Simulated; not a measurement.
**Molecular dynamics of ThSi2Pt2**

Input file:

```yaml
accuracy: low
crystal:
  lattice:
    - [0.0, 0.0, -9.7844]
    - [-4.2551, 4.2551, 0.0]
    - [4.2551, 4.2551, -9.7844]
  atoms:
    - { symbol: Th, position: [0.51574339, 0.46515936, -0.01021244] }
    - { symbol: Si, position: [0.17592451, 0.52881385, -0.02775273] }
    - { symbol: Si, position: [0.89788454, 0.4567783, 0.00976571] }
    - { symbol: Pt, position: [0.04299368, 0.75645048, 0.26927893] }
    - { symbol: Pt, position: [-0.02654551, 0.22575398, 0.23892735] }
    - { symbol: Th, position: [0.52576572, 0.46460556, 0.47178121] }
    - { symbol: Si, position: [0.02981695, 0.58846729, 0.50165777] }
    - { symbol: Si, position: [0.75894824, 0.45563284, 0.5657071] }
    - { symbol: Pt, position: [-0.03933916, 0.76428855, 0.7206741] }
    - { symbol: Pt, position: [0.01993375, 0.29474539, 0.74435948] }
    - { symbol: Th, position: [0.03794295, -0.02497756, -0.06664509] }
    - { symbol: Si, position: [0.64688325, 0.00421629, 0.01180219] }
    - { symbol: Si, position: [0.46588145, 0.02038701, -0.03591991] }
    - { symbol: Pt, position: [0.56233031, 0.21780141, 0.23324351] }
    - { symbol: Pt, position: [0.61752948, 0.73623631, 0.19125857] }
    - { symbol: Th, position: [0.05895284, 0.06197357, 0.45115568] }
    - { symbol: Si, position: [0.59961672, -0.03756423, 0.52584244] }
    - { symbol: Si, position: [0.35499703, -0.00310256, 0.53912879] }
    - { symbol: Pt, position: [0.42400403, 0.18148307, 0.82634318] }
    - { symbol: Pt, position: [0.58827358, 0.75333212, 0.72391378] }
basis:
  ecutwfc: 420.0
kpoints:
  mp_grid: { grid: [2, 2, 2] }
hamiltonian:
  xc: pbe
scf:
  occupations: { method: fermi_dirac, width: 0.3 }
  lower_state_search: "off"
md:
  timestep: 1.5
  n_steps: 140
  ensemble: nvt_langevin
  temperature: 2800.0
  initial_velocities: maxwell_boltzmann
  seed: 966012
  friction: 0.02
  temperature_schedule:
    - { n_steps: 105, end_temperature: 300.0 }
    - { n_steps: 35, end_temperature: 300.0 }
```

Command:

```bash
$ dft run input.yaml --threads 2 --pin off --max-ram 5120MiB --backend cpu --events-out ev --progress --plain --runs-dir out
```

It goes on from the last frame of an earlier run, with new velocities.

Output, in part (step lines):

```
md step     0: t =     0.00 fs  T =  2660.0 K (target 2800.0 K)  F+E_penalty+E_count = -158216.50363666 eV  E_kin = 6.876632 eV  (10 SCF iters)
md step     1: t =     1.50 fs  T =  2748.6 K (target 2788.1 K)  F+E_penalty+E_count = -158216.63558532 eV  E_kin = 7.105709 eV  (9 SCF iters)
md step     2: t =     3.00 fs  T =  2860.3 K (target 2764.3 K)  F+E_penalty+E_count = -158216.79763996 eV  E_kin = 7.394401 eV  (9 SCF iters)
md step     3: t =     4.50 fs  T =  2835.1 K (target 2740.5 K)  F+E_penalty+E_count = -158216.92731175 eV  E_kin = 7.329203 eV  (9 SCF iters)
md step     4: t =     6.00 fs  T =  2749.8 K (target 2716.7 K)  F+E_penalty+E_count = -158216.99382800 eV  E_kin = 7.108691 eV  (9 SCF iters)
md step     5: t =     7.50 fs  T =  2810.6 K (target 2692.9 K)  F+E_penalty+E_count = -158217.01855924 eV  E_kin = 7.265986 eV  (7 SCF iters)
md step     6: t =     9.00 fs  T =  2823.1 K (target 2669.0 K)  F+E_penalty+E_count = -158217.03385257 eV  E_kin = 7.298376 eV  (7 SCF iters)
md step     7: t =    10.50 fs  T =  2768.6 K (target 2645.2 K)  F+E_penalty+E_count = -158217.02089423 eV  E_kin = 7.157283 eV  (7 SCF iters)
[... lines left out ...]
md step   139: t =   208.50 fs  T =   629.1 K (target 300.0 K)  F+E_penalty+E_count = -158224.39351667 eV  E_kin = 1.626461 eV  (6 SCF iters)
md step   140: t =   210.00 fs  T =   625.3 K (target 300.0 K)  F+E_penalty+E_count = -158224.43718632 eV  E_kin = 1.616400 eV  (8 SCF iters)
```

The steps, from the saved trajectory:

```
time (fs)  T (K)  potential energy less start (eV)
      0.0   2660                             0.000
      6.0   2750                            -0.490
     12.0   2791                            -0.451
     18.0   2515                             0.013
     24.0   2496                             0.344
     30.0   3061                             0.035
     36.0   3103                            -0.082
     42.0   3395                            -0.059
     48.0   3290                            -0.240
     54.0   2883                            -0.622
     60.0   2947                            -1.096
     66.0   2676                            -1.410
     72.0   2808                            -1.439
     78.0   2681                            -1.182
     84.0   2460                            -1.257
     90.0   2221                            -1.789
     96.0   2065                            -2.353
    102.0   1822                            -2.580
    108.0   1532                            -2.911
    114.0   1564                            -3.433
    120.0   1277                            -3.938
    126.0   1383                            -4.278
    132.0   1471                            -4.436
    138.0   1444                            -4.610
    144.0   1427                            -4.996
    150.0   1547                            -5.442
    156.0   1370                            -5.733
    162.0   1195                            -5.908
    168.0   1138                            -6.204
    174.0   1149                            -6.659
    180.0   1109                            -7.198
    186.0   1117                            -7.661
    192.0   1063                            -7.895
    198.0    923                            -7.888
    204.0    748                            -7.842
    210.0    625                            -7.934
```

All steps were run. The schedule's set-point averaged 511 K over the second half and the system 1250 K, so it lags behind the ramp. A run of 0.21 ps of so small a system gives no equilibrium averages. Limits of this set-up: coarse k mesh, low accuracy level.

Mean squared displacements from the first frame to the last, about the centre of mass: Th 0.10 Å², Si 0.33 Å², Pt 0.22 Å².

Last frame:

```xyz
20
Lattice="0.0000 0.0000 -9.7844 -4.2551 4.2551 0.0000 4.2551 4.2551 -9.7844" Properties=species:S:1:pos:R:3
Th -2.126 2.034 -4.817
Si -2.254 2.169 -1.175
Si -2.224 2.150 -8.663
Pt -2.170 4.341 -2.884
Pt -0.036 2.019 -2.207
Th -0.098 4.370 -9.687
Si 0.087 4.322 -6.130
Si 0.129 4.059 -13.313
Pt -0.283 6.520 -7.150
Pt 1.973 4.302 -7.429
Th 0.133 -0.304 0.017
Si 0.076 -0.012 -6.181
Si -0.087 -0.230 -3.687
Pt 0.023 2.144 -7.531
Pt -2.042 4.235 -7.255
Th 1.853 2.181 -4.988
Si 2.138 1.943 -10.863
Si 2.057 2.036 -8.447
Pt 2.216 4.246 -12.137
Pt 0.037 6.014 -12.181
```

Time of the run: 26 min on 2 threads of Arm Neoverse V2 (shared host), peak memory 1.3 GiB.
